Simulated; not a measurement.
# Lu3TlSe5: a trial structure relaxed, part 2 of 2

The task: take a trial cell of Lu3TlSe5 to zero force and stress.

DFT PBE, scalar-relativistic, plane waves, PAW.

## Step 5: Final relaxation

The end of the coarse run is made exact in the group found at a tolerance of 0.06 Å and reduced to its primitive cell.

input.yaml

```yaml
crystal:
  lattice:
    - [9.0316166872, 0.0, 0.0]
    - [-4.5158083436, 7.8216094884, 0.0]
    - [0.0, 0.0, 3.6865645668]
  atoms:
    - { symbol: Lu, position: [0.4759440913, 0.0, 0.0] }
    - { symbol: Lu, position: [0.0, 0.4759440913, 0.0] }
    - { symbol: Lu, position: [0.5240559087, 0.5240559087, 0.0] }
    - { symbol: Tl, position: [0.0, 0.0, 0.0] }
    - { symbol: Se, position: [0.2646890591, 0.0, 0.5] }
    - { symbol: Se, position: [0.0, 0.2646890591, 0.5] }
    - { symbol: Se, position: [0.7353109409, 0.7353109409, 0.5] }
    - { symbol: Se, position: [0.3333333333, 0.6666666667, 0.5] }
    - { symbol: Se, position: [0.6666666667, 0.3333333333, 0.5] }
basis:
  ecutwfc: 420
kpoints:
  mp_grid: { grid: [6, 6, 8] }
hamiltonian:
  xc: pbe
scf:
  occupations: { method: gaussian, width: 0.02 }
output:
  forces: true
  stress: true
  eigenvalues: true
  write_density: true
  write_potential: true
  elf: true
  volumetric_format: npy
relax:
  adjacent_minimum: "off"
  f_tol: 0.01
  max_steps: 80
  cell: { stress_tol: 0.05 }
```

The run is started by

```bash
> dft run input.yaml --threads 1 --pin off --max-ram 2560MiB --backend cpu --events-out ev --progress --plain --runs-dir out
```

Standard output, shortened:

```text
Warning: RAYON_NUM_THREADS=1 ignored (pool sized by the plan → 1); use --threads N
[...]
Pseudopotentials: kind: paw
Pseudopotential: Lu, paw, valence charge 25, recommended cutoff 420 eV (normal), Lu.paw
Pseudopotential: Tl, paw, valence charge 13, recommended cutoff 420 eV (normal), Tl.paw
Pseudopotential: Se, paw, valence charge 16, recommended cutoff 420 eV (normal), Se.paw
Functional definition: PBE
[...]
Crystal: 9 atoms, lattice volume = 260.425 Å³
Basis set: ecut = 420 eV, 5077 PW (Γ), exchange–correlation on 128×128×50 points (8 copies of the dense FFT grid, shifted against one another)
Bands: 101, of which v1, the nominal top of the filled ones, is band 84 counted from 1 (83 counted from 0)
Symmetry: 12 space group operations
Space group: P-62m (ITA 189), of the structure as read, at distance tolerance 6.4e-5 Å
k-points: 35 of 288 (time reversal used)
[...]
--- Relaxed structure (3 steps of the walk, 3 accepted, 1 SCFs on fresh bases) ---
  F+E_penalty+E_count = -82995.43696398 eV   max|allowed force component| = 2.208e-3 eV/Å   (the final SCF, on the basis selected at the relaxed cell)
  cell:  # Å, volume = 260.0289 Å³
    - [9.028101506130872, 0.0, 0.0]
    - [-4.514050753065436, 7.8185652522538875, 0.0]
    - [0.0, 0.0, 3.683817522715038]
  atoms:
    - { symbol: Lu, position: [0.47623547966759744, -3.0803611004339847e-21, 0.0] }
    - { symbol: Lu, position: [-5.551115123125783e-17, 0.47623547966759733, 0.0] }
    - { symbol: Lu, position: [0.5237645203324026, 0.5237645203324025, 0.0] }
    - { symbol: Tl, position: [3.795161381393667e-21, -3.0803611004339847e-21, 0.0] }
    - { symbol: Se, position: [0.2646441130506362, -3.0803611004339847e-21, 0.5] }
    - { symbol: Se, position: [-2.7755575615628914e-17, 0.2646441130506361, 0.5] }
    - { symbol: Se, position: [0.7353558869493637, 0.7353558869493637, 0.5] }
    - { symbol: Se, position: [0.33333333333333326, 0.6666666666666666, 0.5] }
    - { symbol: Se, position: [0.6666666666666667, 0.33333333333333326, 0.5] }
```

Run time: 7.5 min. Hardware: 1 thread of AMD EPYC 7R43 (Zen 3), shared host; peak memory 1 GiB.

Relaxation path:

| step | E - E(step 1) (eV/cell) | largest force component (eV/Å) | pressure (GPa) | volume (Å³) |
| --- | --- | --- | --- | --- |
| 1 | 0.0000 | 0.0090 | -0.03 | 260.43 |
| 2 | -0.0001 | 0.0064 | 0.00 | 259.98 |
| 3 | -0.0002 | 0.0022 | 0.00 | 260.03 |
| 4 | -0.0001 | 0.0022 | -0.01 | 260.03 |

Step 1 is the start. Step 4 repeats the geometry before it on a plane-wave basis chosen anew for that cell, so its energy need not be comparable with the rows above.

|  | before | after | change |
| --- | --- | --- | --- |
| a (Å) | 9.032 | 9.028 | 0.0 % |
| b (Å) | 9.032 | 9.028 | 0.0 % |
| c (Å) | 3.687 | 3.684 | -0.1 % |
| volume (Å³/atom) | 28.94 | 28.89 | -0.2 % |
| shortest distance (Å) | 2.653 | 2.654 | 0.0 % |
| space group (0.01 Å) | P-62m | P-62m | same |

Forces and stress were held to the start's 12 operations: a distortion of lower symmetry was not tested.

Density in a lattice plane of the grid's cell (edges 9.03 and 3.68 Å, at 1.000 of the third edge), which holds Lu and Tl and Se.

Ten even steps from '0' (0.01 e/Å³) to '9' (39.70 e/Å³):
```
100000000003200000000000
000000000000000000000000
000000110000000000000000
000001860000000000000000
000000110000000000000000
000000000000000000000000
100000000003200000000000
210000000029910000000001
```
Columns run along the first of these edges and rows up along the second, over one cell in 24 and 8 even steps from the bottom left corner. Atoms in the plane (fractional): Lu at (0.48, 0.00), Tl at (0.00, 0.00), Se at (0.26, 0.50).

ELF in the same plane.

Ten even steps from ' ' (0.01) to '@' (0.86):
```
..::==::..--++++--::%%@@@@%%--          ::====::
====--::++%%%%@@%%==::====--..            ::--==
::::..==%%%%****%%%%==..                    ..::
    ..**@@**..::##%%##--....                    
::::..==%%%%****%%%%==..                    ..::
====--::++%%%%@@%%==::====--..            ::--==
..::==::..--++++--::%%@@@@%%--          ::====::
..  ==--..  ....  ==@@@@@@@@++          --====  
```
Columns run along the first of these edges and rows up along the second, over one cell in 24 and 8 even steps from the bottom left corner. Atoms in the plane (fractional): Lu at (0.48, 0.00), Tl at (0.00, 0.00), Se at (0.26, 0.50).

Both are smooth fields of the valence electrons: close to the nuclei they are not physical.

The highest ELF values outside the cores: 0.83 beside Se, off the lines to its neighbours, 0.9 Å from Se; 0.82 in the shell around Se, 0.9 Å from Se.

## Step 6: A run with other settings

input.yaml

```yaml
crystal:
  lattice:
    - [9.0281015061, 0.0, 0.0]
    - [-4.5140507531, 7.8185652523, 0.0]
    - [0.0, 0.0, 3.6838175227]
  atoms:
    - { symbol: Lu, position: [0.4762354797, 0.0, 0.0] }
    - { symbol: Lu, position: [0.0, 0.4762354797, 0.0] }
    - { symbol: Lu, position: [0.5237645203, 0.5237645203, 0.0] }
    - { symbol: Tl, position: [0.0, 0.0, 0.0] }
    - { symbol: Se, position: [0.2646441131, 0.0, 0.5] }
    - { symbol: Se, position: [0.0, 0.2646441131, 0.5] }
    - { symbol: Se, position: [0.7353558869, 0.7353558869, 0.5] }
    - { symbol: Se, position: [0.3333333333, 0.6666666667, 0.5] }
    - { symbol: Se, position: [0.6666666667, 0.3333333333, 0.5] }
basis:
  ecutwfc: "120 eV"
kpoints:
  mp_grid: { grid: [6, 6, 8] }
hamiltonian:
  xc: pbe
scf:
  occupations: { method: gaussian, width: 0.02 }
  max_iter: 50
output:
  forces: true
  eigenvalues: true
  stress: true
```

The run is started by

```bash
> dft run input.yaml --threads 1 --pin off --max-ram 2560MiB --backend cpu --events-out ev --progress --plain --runs-dir out
```

Standard output, shortened:

```text
Warning: basis.ecutwfc = 120 eV is below the records' recommended 420 eV, and the density's cutoff is lower with it unless basis.ecutrho_ratio is high enough to keep the records' density cutoff: compare with a run at a higher cutoff
Warning: RAYON_NUM_THREADS=1 ignored (pool sized by the plan → 1); use --threads N
[...]
Pseudopotentials: kind: paw
Pseudopotential: Lu, paw, valence charge 25, recommended cutoff 420 eV (normal), Lu.paw
Pseudopotential: Tl, paw, valence charge 13, recommended cutoff 420 eV (normal), Tl.paw
Pseudopotential: Se, paw, valence charge 16, recommended cutoff 420 eV (normal), Se.paw
Functional definition: PBE
[...]
Crystal: 9 atoms, lattice volume = 260.029 Å³
Basis set: ecut = 120 eV, 775 PW (Γ), exchange–correlation on 72×72×30 points (8 copies of the dense FFT grid, shifted against one another)
Bands: 101, of which v1, the nominal top of the filled ones, is band 84 counted from 1 (83 counted from 0)
Symmetry: 12 space group operations
[...]
SCF iter  10: F=-82324.980490 eV  HF=-82324.980490 eV  |F-HF|=1.57e-7  |Δ(HF+E_count)|=   1.56e-6  Δρ=4.78e-6  dr2=5.00e-8  ethr=5.95e-11  ⟨swp⟩=9.0  Hψ=13645  notcnv=0
[...]
SCF converged after 10 iterations
Free energy (F): -82324.980490 eV
[...]
E sigma→0 (E₀):  -82324.980490 eV
Fermi energy:    8.755358 eV
[...]
--- Forces (eV/Å), atoms counted from 1 ---
  atom   1  Lu     0.80322255     0.00000000     0.00000000
  atom   2  Lu    -0.40161127     0.69561113     0.00000000
  atom   3  Lu    -0.40161127    -0.69561113     0.00000000
  atom   4  Tl     0.00000000    -0.00000000     0.00000000
  atom   5  Se     0.01363359     0.00000000     0.00000000
  atom   6  Se    -0.00681680     0.01180704     0.00000000
  atom   7  Se    -0.00681680    -0.01180704     0.00000000
  atom   8  Se     0.00000000    -0.00000000     0.00000000
[...]
--- Stress (GPa, compression-positive) ---
        9.327540       0.000000       0.000000
       -0.000000       9.327540       0.000000
        0.000000       0.000000     -40.507446
  P = ⅓ Tr σ = -7.2841 GPa (-72.841 kbar)
--- Band table (eV; the first three rows and the last of 35) ---
[...]
```

Wall time 22 s (1 thread of AMD EPYC 7R43 (Zen 3), shared host); peak memory 0.49 GiB.

## Step 7: A look at that input

This run ends as converged, with warnings (cutoff below recommended). Its log warns: «basis.ecutwfc = 120 eV is below the records' recommended 420 eV ...»

In the input, basis.ecutwfc is 120 eV. With so few plane waves the basis is incomplete by a wide margin. The potentials' recommended cutoff is 420 eV.

The way back: set basis.ecutwfc to 420.

```
    run     ending   energy change  pressure (GPa)  gap (eV)  force (eV/Å)  cycles     time
 step 5  converged               0             0.0      0.61          0.00       -  7.5 min
altered  converged  +74.50 eV/atom            -7.3      0.19          0.80      10     22 s
```

Changing the cutoff moves the energy by +74.50 eV/atom, and the pressure goes from 0.0 to -7.3 GPa, the gap on the mesh goes from 0.61 to 0.19 eV and the largest force goes from 0.00 to 0.80 eV/Å. The lower cutoff gives the higher energy: the smaller basis describes the state less well. The log warns that the cutoff is under what these potentials recommend, so the shift is basis error.

## Step 8: What came out

The summary covers parts 1 to 2. Changes of volume or cell count from the first structure of part 1.

| quantity | value |
| --- | --- |
| symmetry at the end (tolerance 0.02 Å) | space group P-62m (No. 189) |
| conventional cell | a = 9.028 Å, b = 9.028 Å, c = 3.684 Å, α = 90.00°, β = 90.00°, γ = 120.00° |
| volume | 28.89 Å³/atom |
| energy over the elements | -0.96 eV/atom |
| gap on the mesh | 0.61 eV |

What this shows: The space group P-62m (No. 189) is kept, and the volume per atom grows by 12.9 % from the first guess. It lies below the elements, which doesn't yet make it stable: competing phases were not computed in this session. No finished test with a distortion of lower symmetry is shown, so the end may be a saddle point. Spin-orbit coupling is left out, which matters for the bands of Lu, Tl.
